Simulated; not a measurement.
# ScB2: stress in a strained cell

ScB2 is deformed so: zz strain of -2 %. What stress and forces result, by LAPW, PAW and all-electron datasets made for the crystal?

Method: DFT PBEsol, scalar-relativistic.

### Step 1. Starting point

Symmetry: P6/mmm, No. 191, hexagonal system. The conventional cell has a = 3.150 Å, b = 3.150 Å, c = 3.520 Å, α = 90.00°, β = 90.00°, γ = 120.00°. Around Sc (site symmetry 6/mmm) lie 12 B at 2.53 Å. B (site symmetry -6m2) is surrounded by 3 B at 1.82 Å and 6 Sc at 2.53 Å.

Structure file:

```
CELL_PARAMETERS angstrom
3.15000 0.00000 0.00000
-1.57500 2.72798 0.00000
0.00000 0.00000 3.52000
ATOMIC_POSITIONS crystal
Sc 0.00000 0.00000 0.00000
B 0.33333 0.66667 0.50000
B 0.66667 0.33333 0.50000
```

Atoms are numbered in the order of the input: Sc1, B2, B3.

### Step 2. The deformed structure

Space group P6/mmm before, P6/mmm after.

### Step 3. All-electron LAPW

Contents of input.yaml:

```yaml
crystal:
  lattice:
    - [3.1499999905, 0.0, 0.0]
    - [-1.5749999953, 2.7279800137, 0.0]
    - [0.0, 0.0, 3.4496]
  atoms:
    - { symbol: Sc, position: [0.0, 0.0, 0.0] }
    - { symbol: B, position: [0.3333333333, 0.6666666667, 0.5] }
    - { symbol: B, position: [0.6666666667, 0.3333333333, 0.5] }
kpoints:
  mp_grid: { grid: [12, 12, 9] }
  band_path:
    path:
      - [0.0, 0.0, 0.0]
      - [0.5, 0.0, 0.0]
      - [0.3333333333, 0.3333333333, 0.0]
      - [0.0, 0.0, 0.0]
      - [0.0, 0.0, 0.5]
      - [0.5, 0.0, 0.5]
      - [0.3333333333, 0.3333333333, 0.5]
      - [0.0, 0.0, 0.5]
      - [0.5, 0.0, 0.5]
    npoints: 5
scf:
  occupations: { method: fermi_dirac, width: 0.03 }
hamiltonian:
  xc: pbesol
  pseudopotentials: { kind: all_electron, lapw: { basis_error: 0.001 } }
output:
  forces: true
  stress: true
  eigenvalues: true
```

Command:

```bash
dft run input.yaml --threads 1 --pin off --max-ram 4096MiB --backend cpu --events-out ev --progress --plain --runs-dir out
```

Log, cut to the lines that bear on the results:

```text
LAPW: plane waves up to 8.658 Å⁻¹, error target 1.0e-3 eV per atom; small_component_spin mean_spin; B in spheres of 0.909 Å, 5 of its electrons in bands, Dirac shells []; Sc in spheres of 1.274 Å, 17 of its electrons in bands, Dirac shells []
[...]
Pseudopotentials: kind: all_electron
Pseudopotential: Sc, LAPW, valence charge 17, Koelling and Harmon's equation, gaussian nucleus
Pseudopotential: B, LAPW, valence charge 5, Koelling and Harmon's equation, gaussian nucleus
Functional definition: PBEsol
[...]
Crystal: 3 atoms, lattice volume = 29.643 Å³
Basis set: ecut = 285.626318758036 eV, 339 PW (Γ), exchange–correlation at level 2
Bands: 18, of which v1, the nominal top of the filled ones, is band 14 counted from 1 (13 counted from 0)
Symmetry: 24 space group operations
Space group: P6/mmm (ITA 191), of the structure as read, at distance tolerance 3.1e-5 Å
k-points: 95 of 1296
[...]
SCF iter   1: F=—  HF=-22120.911013 eV  |F-HF|=—  |Δ(HF+E_count)|=         —  Δρ=7.46e-2  dr2=3.16e0  ethr=1.17e-2  ⟨swp⟩=2.0  Hψ=11133  notcnv=0
[...]
the basis was enlarged: its passes take 55.1 KiB over the memory plan, 1 of 1 planned eigensolver slots
[...]
SCF iter   7: F=-22119.702929 eV  HF=-22119.702929 eV  |F-HF|=5.79e-8  |Δ(HF+E_count)|=   3.04e-6  Δρ=1.41e-5  dr2=8.60e-8  ethr=9.35e-9  ⟨swp⟩=3.0  Hψ=5025  notcnv=0
[...]
NSCF: frozen V_eff on 41 k-points
SCF converged after 7 iterations
Free energy (F): -22119.702929 eV
[...]
E sigma→0 (E₀):  -22119.701942 eV
Entropy (-TS):   -0.001973 eV (-0.658 meV/atom)
Fermi energy:    12.624719 eV
[...]
--- Forces (eV/Å), atoms counted from 1 ---
  atom   1  Sc    -0.00000000     0.00000000     0.00000000
  atom   2  B     -0.00000000     0.00000000     0.00000000
  atom   3  B      0.00000000    -0.00000000    -0.00000000
[...]
--- Stress (GPa, compression-positive) ---
       -3.644513      -0.000000      -0.000000
       -0.000000      -3.644513       0.000000
       -0.000000       0.000000       2.787652
  P = ⅓ Tr σ = -1.5005 GPa (-15.005 kbar)
--- Band table (eV; the first three rows and the last of 95) ---
  k-point 0: bands = ["-368.0253", "-368.0001", "-368.0001", "-158.5134", "-158.5029", "-35.2974", "-14.1247", "-13.8128", "-13.8128", "0.9950", "11.2643", "11.5999", "11.5999", "12.2359", "16.8068", "16.8068", "17.7230", "17.7230"]
[...]
```

It took 16 s on 1 thread of Arm Neoverse V1, shared host; peak memory 0.36 GiB.

This run gives: pressure -1.50 GPa; no gap.

### Step 4. Frozen-core PAW

Contents of input.yaml:

```yaml
crystal:
  lattice:
    - [3.1499999905, 0.0, 0.0]
    - [-1.5749999953, 2.7279800137, 0.0]
    - [0.0, 0.0, 3.4496]
  atoms:
    - { symbol: Sc, position: [0.0, 0.0, 0.0] }
    - { symbol: B, position: [0.3333333333, 0.6666666667, 0.5] }
    - { symbol: B, position: [0.6666666667, 0.3333333333, 0.5] }
kpoints:
  mp_grid: { grid: [12, 12, 9] }
scf:
  occupations: { method: fermi_dirac, width: 0.03 }
hamiltonian:
  xc: pbesol
  pseudopotentials: { kind: paw }
output:
  forces: true
  stress: true
  eigenvalues: true
  efg: { contact_densities: true }
```

Command:

```bash
dft run input.yaml --threads 1 --pin off --max-ram 4096MiB --backend cpu --events-out ev --progress --plain --runs-dir out
```

Log, cut to the lines that bear on the results:

```text
[...]
Pseudopotentials: kind: paw
Pseudopotential: Sc, paw, valence charge 11, recommended cutoff 420 eV (normal)
Pseudopotential: B, paw, valence charge 3, recommended cutoff 420 eV (normal)
Functional definition: PBEsol
[...]
Crystal: 3 atoms, lattice volume = 29.643 Å³
Basis set: ecut = 420 eV, 563 PW (Γ), exchange–correlation on 48×48×48 points (8 copies of the dense FFT grid, shifted against one another)
Bands: 13, of which v1, the nominal top of the filled ones, is band 9 counted from 1 (8 counted from 0)
Symmetry: 24 space group operations
Space group: P6/mmm (ITA 191), of the structure as read, at distance tolerance 3.1e-5 Å
k-points: 95 of 1296
[...]
SCF iter   1: F=—  HF=-2419.387806 eV  |F-HF|=—  |Δ(HF+E_count)|=         —  Δρ=3.94e-3  dr2=3.94e-3  ethr=1.77e-3  ⟨swp⟩=4.3  Hψ=5783  notcnv=0
[...]
--- Stress (GPa, compression-positive) ---
       -3.612952       0.000000      -0.000000
        0.000000      -3.612952       0.000000
       -0.000000       0.000000       2.747492
  P = ⅓ Tr σ = -1.4928 GPa (-14.928 kbar)
--- PAW observables at the nuclei: V_zz in 10²¹ V/m², potentials from the cell's mean, atoms counted from 1 ---
  atom   1  Sc V_zz =    +1.366871   η = 0.0000   by run symmetry: allowed
            electrostatic potential = -2372.908805 V   contact ρ = 48425.810033 e/Å³
  atom   2  B  V_zz =    +0.451475   η = 0.0000   by run symmetry: allowed
            electrostatic potential = -329.144867 V   contact ρ = 481.581474 e/Å³
  atom   3  B  V_zz =    +0.451475   η = 0.0000   by run symmetry: allowed
            electrostatic potential = -329.144867 V   contact ρ = 481.581474 e/Å³
--- Band table (eV; the first three rows and the last of 95) ---
  k-point 0: bands = ["-35.7043", "-14.5363", "-14.2226", "-14.2226", "0.5828", "10.8523", "11.1898", "11.1898", "11.8253", "16.3966", "16.3966", "17.3133", "17.3133"]
[...]
```

It took 3.5 s on 1 thread of Arm Neoverse V1, shared host; peak memory 0.35 GiB.

Read from it: pressure -1.49 GPa; no gap; Vzz Sc1 1.37 (η = 0.00), B2 0.45 (η = 0.00) (10²¹ V/m²).

### Step 5. Datasets made for this crystal

Edit input.yaml of step 4 so:

```diff
@@ -15,3 +15,3 @@
   xc: pbesol
-  pseudopotentials: { kind: paw }
+  pseudopotentials: { kind: all_electron, datasets: crystal }
 output:
```

Command:

```bash
dft run input.yaml --threads 1 --pin off --max-ram 4096MiB --backend cpu --events-out ev --progress --plain --runs-dir out
```

Log, cut to the lines that bear on the results:

```text
[...]
Pseudopotentials: kind: all_electron
Pseudopotential: Sc, paw, valence charge 11, recommended cutoff 320 eV (normal), Koelling and Harmon's equation, gaussian nucleus
Pseudopotential: B, paw, valence charge 3, recommended cutoff 320 eV (normal), Koelling and Harmon's equation, gaussian nucleus
Functional definition: PBEsol
[...]
Crystal: 3 atoms, lattice volume = 29.643 Å³
Basis set: ecut = 320 eV, 389 PW (Γ), exchange–correlation on 40×40×48 points (8 copies of the dense FFT grid, shifted against one another)
Bands: 13, of which v1, the nominal top of the filled ones, is band 9 counted from 1 (8 counted from 0)
Symmetry: 24 space group operations
Space group: P6/mmm (ITA 191), of the structure as read, at distance tolerance 3.1e-5 Å
k-points: 95 of 1296
[...]
  atom   3  B      0.00000000     0.00000000    -0.00000000
[...]
--- Stress (GPa, compression-positive) ---
       -3.641193      -0.000000      -0.000000
       -0.000000      -3.641193       0.000000
       -0.000000       0.000000       2.790108
  P = ⅓ Tr σ = -1.4974 GPa (-14.974 kbar)
--- PAW observables at the nuclei: V_zz in 10²¹ V/m², potentials from the cell's mean, atoms counted from 1 ---
  atom   1  Sc V_zz =    +1.360530   η = 0.0000   by run symmetry: allowed
            electrostatic potential = -2371.471771 V   contact ρ = 48471.158947 e/Å³
  atom   2  B  V_zz =    +0.477684   η = 0.0000   by run symmetry: allowed
            electrostatic potential = -328.422360 V   contact ρ = 481.604790 e/Å³
  atom   3  B  V_zz =    +0.477684   η = 0.0000   by run symmetry: allowed
            electrostatic potential = -328.422360 V   contact ρ = 481.604790 e/Å³
--- Band table (eV; the first three rows and the last of 95) ---
  k-point 0: bands = ["-35.2973", "-14.1244", "-13.8129", "-13.8129", "0.9951", "11.2644", "11.5999", "11.5999", "12.2359", "16.8067", "16.8067"]
[...]
```

Run time: 10 s. Hardware: 1 thread of Arm Neoverse V1, shared host; peak memory 0.44 GiB.

In short: pressure -1.50 GPa; no gap; Vzz Sc1 1.36 (η = 0.00), B2 0.48 (η = 0.00) (10²¹ V/m²).

### Step 6. Side by side

Stress (GPa, compression positive):

```
          method     xx     yy    zz    yz    xz    xy
            LAPW  -3.64  -3.64  2.79  0.00  0.00  0.00
             PAW  -3.61  -3.61  2.75  0.00  0.00  0.00
crystal datasets  -3.64  -3.64  2.79  0.00  0.00  0.00
```

| method | pressure (GPa) | Vzz Sc1 (10²¹ V/m²) | Vzz B2 (10²¹ V/m²) | SCF cycles, by the record's count |
| --- | --- | --- | --- | --- |
| LAPW | -1.50 | – | – | 7 |
| PAW | -1.49 | 1.37 | 0.45 | 6 |
| crystal datasets | -1.50 | 1.36 | 0.48 | 9 |

### Step 7. Summary of results

| quantity | value |
| --- | --- |
| pressure | LAPW -1.50, PAW -1.49, crystal datasets -1.50 GPa |
| largest shear or deviatoric stress (LAPW) | 4.29 GPa |

**Reading.** The largest part of the stress beyond the pressure is 4.29 GPa in size, in the zz component; the atoms are carried along and not relaxed. No run of the undeformed cell stands beside it, so pressure and stress hold what the given cell had before the change, as far as its symmetry allows. PAW: stress within 0.05 GPa of LAPW. Crystal datasets: stress within 0.01 GPa of LAPW.
